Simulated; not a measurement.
**The first electron to leave Pa⁷⁺**

Pa⁷⁺ stands in [Hg] 6p4. From which sub-shell is an electron easiest to take? Each removal is a run of its own. The parent's configuration is the lowest that an earlier search found at this level.

Program: a radial shooting solver on a logarithmic mesh, Libxc functionals. Level of theory: scalar-relativistic Kohn-Sham, PBEsol, spin-polarised, spherical densities, finite nucleus; open shells are filled with parallel spins first. These are calculated values, not measurements, unless marked.

4 further runs of the same task are left out: 4 set aside as unsound or not needed.

## 1. The atom as given

- element: protactinium (Z = 91)
- charge: +7
- electrons: 84
- configuration: [Hg] 6p4
- nuclear rms radius: 5.6995 fm

Outer shells as boxes (Hund's rule):

Pa⁷⁺
```
[Hg] core
6p [↑↓][↑ ][↑ ]
```

In the logs a row gives level, spin channel, occupation and eigenvalue; Etot, Ekin, Encl (electron-nucleus), Eh (Hartree) and Exc are energies, all in hartree; err is the last residual, it the number of iterations.

## 2. The parent, Pa⁷⁺

The parent was computed earlier with the same settings: E = -27173.705238 hartree. Its outer levels (eV):

| level | occupation | energy (eV) |
| --- | --- | --- |
| 5p up | 3 | -283.04 |
| 5p down | 3 | -282.77 |
| 5d up | 5 | -178.20 |
| 5d down | 5 | -177.76 |
| 6s up | 1 | -124.45 |
| 6s down | 1 | -122.63 |
| 6p up | 3 | -97.017 |
| 6p down | 1 | -94.949 |

## 3. Remove 6p: [Hg] 6p3

Settings of this run:

```text
Z 91
configuration [Hg] 6p3
relativity scalar-relativistic
functional pbe_sol,pbe_sol
spin polarised
nucleus finite rms 5.6995 fm
c 137.035999084
```

Output:

```text
1s      1   1.0000       -4151.09409512
2s      1   1.0000        -776.15358101
2p      1   3.0000        -648.40182061
3s      1   1.0000        -198.10656348
3p      1   3.0000        -162.51987541
3d      1   5.0000        -130.99337047
4s      1   1.0000         -52.94542558
4p      1   3.0000         -41.30396557
4d      1   5.0000         -29.37375869
4f      1   7.0000         -16.66363214
5s      1   1.0000         -14.59892800
5p      1   3.0000         -10.99873304
5d      1   5.0000          -7.13906946
6s      1   1.0000          -5.12054121
6p      1   3.0000          -4.08208376
1s      2   1.0000       -4151.08780435
2s      2   1.0000        -776.15042267
2p      2   3.0000        -648.39698983
3s      2   1.0000        -198.10263171
3p      2   3.0000        -162.51553266
3d      2   5.0000        -130.98927225
4s      2   1.0000         -52.93926223
4p      2   3.0000         -41.29740936
4d      2   5.0000         -29.36658896
4f      2   7.0000         -16.65616870
5s      2   1.0000         -14.58321049
5p      2   3.0000         -10.98217282
5d      2   5.0000          -7.11188758
6s      2   1.0000          -5.00632808
6p      2   0.0000          -3.95172748
Etot -27169.987104591433
Ekin 31770.480148175717
Encl -68306.35999534259
Eh 9818.158468731486
Exc -452.26572615604834
err 1.0528652959727522e-08
it 14
```

E − E(parent) = 101.18 eV.

## 4. Remove 6s: [Xe] 4f14 5d10 6s1 6p4

Changes since step 3:

```diff
@@ -1,3 +1,3 @@
 Z 91
-configuration [Hg] 6p3
+configuration [Xe] 4f14 5d10 6s1 6p4
 relativity scalar-relativistic
```

Output:

```text
1s      1   1.0000       -4151.16441160
2s      1   1.0000        -776.22281266
2p      1   3.0000        -648.47030265
3s      1   1.0000        -198.17670677
3p      1   3.0000        -162.58987158
3d      1   5.0000        -131.06335740
4s      1   1.0000         -53.01538288
4p      1   3.0000         -41.37378772
4d      1   5.0000         -29.44349105
4f      1   7.0000         -16.73337179
5s      1   1.0000         -14.66535618
5p      1   3.0000         -11.06397573
5d      1   5.0000          -7.20126949
6s      1   1.0000          -5.16027461
6p      1   3.0000          -4.11209619
1s      2   1.0000       -4151.15692363
2s      2   1.0000        -776.21890176
2p      2   3.0000        -648.46533745
3s      2   1.0000        -198.17218750
3p      2   3.0000        -162.58507746
3d      2   5.0000        -131.05881624
4s      2   1.0000         -53.00840614
4p      2   3.0000         -41.36623889
4d      2   5.0000         -29.43517580
4f      2   7.0000         -16.72478967
5s      2   1.0000         -14.64824095
5p      2   3.0000         -11.04446284
5d      2   5.0000          -7.16824973
6s      2   0.0000          -5.04447744
6p      2   1.0000          -3.98949121
Etot -27168.93231996945
Ekin 31768.745900609407
Encl -68298.21377758268
Eh 9812.684219741343
Exc -452.1486627375167
err 1.0342649964496574e-08
it 14
```

E − E(parent) = 129.88 eV.

## 5. Remove 5d: [Xe] 4f14 5d9 6s2 6p4

Settings of this run:

```text
Z 91
configuration [Xe] 4f14 5d9 6s2 6p4
relativity scalar-relativistic
functional pbe_sol,pbe_sol
spin polarised
nucleus finite rms 5.6995 fm
c 137.035999084
```

Output:

```text
1s      1   1.0000       -4151.44601165
2s      1   1.0000        -776.52574741
2p      1   3.0000        -648.77294718
3s      1   1.0000        -198.46262390
3p      1   3.0000        -162.87549075
3d      1   5.0000        -131.35328634
4s      1   1.0000         -53.28668526
4p      1   3.0000         -41.64285658
4d      1   5.0000         -29.71220762
4f      1   7.0000         -17.00149311
5s      1   1.0000         -14.90147386
5p      1   3.0000         -11.28143142
5d      1   5.0000          -7.38613824
6s      1   1.0000          -5.22905553
6p      1   3.0000          -4.15908881
1s      2   1.0000       -4151.44143314
2s      2   1.0000        -776.51600392
2p      2   3.0000        -648.76307522
3s      2   1.0000        -198.45624964
3p      2   3.0000        -162.86855660
3d      2   5.0000        -131.34454153
4s      2   1.0000         -53.27526169
4p      2   3.0000         -41.63150003
4d      2   5.0000         -29.69927973
4f      2   7.0000         -16.98761117
5s      2   1.0000         -14.85782709
5p      2   3.0000         -11.23356064
5d      2   4.0000          -7.33229423
6s      2   1.0000          -5.14493743
6p      2   1.0000          -4.07138608
Etot -27166.77923836934
Ekin 31767.656518153366
Encl -68274.99290485393
Eh 9792.218521623025
Exc -451.66137329179725
err 1.0315900086529771e-08
it 14
```

E − E(parent) = 188.47 eV.

## 6. Remove 5p: [Kr] 4d10 4f14 5s2 5p5 5d10 6s2 6p4

Settings of this run:

```text
Z 91
configuration [Kr] 4d10 4f14 5s2 5p5 5d10 6s2 6p4
relativity scalar-relativistic
functional pbe_sol,pbe_sol
spin polarised
nucleus finite rms 5.6995 fm
c 137.035999084
```

Output:

```text
1s      1   1.0000       -4151.60983202
2s      1   1.0000        -776.63383535
2p      1   3.0000        -648.88511428
3s      1   1.0000        -198.56692585
3p      1   3.0000        -162.98024752
3d      1   5.0000        -131.45418059
4s      1   1.0000         -53.38793606
4p      1   3.0000         -41.74362560
4d      1   5.0000         -29.81131553
4f      1   7.0000         -17.10003528
5s      1   1.0000         -14.97122188
5p      1   3.0000         -11.33912512
5d      1   5.0000          -7.42860700
6s      1   1.0000          -5.23974646
6p      1   3.0000          -4.16685953
1s      2   1.0000       -4151.59594925
2s      2   1.0000        -776.62614709
2p      2   3.0000        -648.87387222
3s      2   1.0000        -198.55793204
3p      2   3.0000        -162.97034758
3d      2   5.0000        -131.44461471
4s      2   1.0000         -53.37349935
4p      2   3.0000         -41.72850886
4d      2   5.0000         -29.79455930
4f      2   7.0000         -17.08192220
5s      2   1.0000         -14.91649296
5p      2   2.0000         -11.28472473
5d      2   5.0000          -7.37469373
6s      2   1.0000          -5.16221344
6p      2   1.0000          -4.08262925
Etot -27162.88059335089
Ekin 31762.888951349007
Encl -68259.4092627697
Eh 9785.121481445782
Exc -451.4817633759809
err 1.080290031110868e-08
it 14
```

E − E(parent) = 294.55 eV.

## 7. What came out

| case | final configuration | Δ-SCF (eV) | −ε of the level emptied (eV) |
| --- | --- | --- | --- |
| remove 6p | [Hg] 6p3 | 101.18 | 94.949 |
| remove 6s | [Xe] 4f14 5d10 6s1 6p4 | 129.88 | 122.63 |
| remove 5d | [Xe] 4f14 5d9 6s2 6p4 | 188.47 | 177.76 |
| remove 5p | [Kr] 4d10 4f14 5s2 5p5 5d10 6s2 6p4 | 294.55 | 282.77 |

Removal from 6p costs least (101.18 eV), ahead of 6s (129.88 eV). 6p is also the highest occupied level of the parent. NIST lists 99 eV (theoretical), between the same two configurations. Open shells are spherical and high-spin; term and fine-structure splittings are not resolved. Spin-orbit splitting is averaged out at the scalar-relativistic level.

Timing: 5 timed runs behind this took 0.27 s of wall time each, on one thread (processor not recorded).
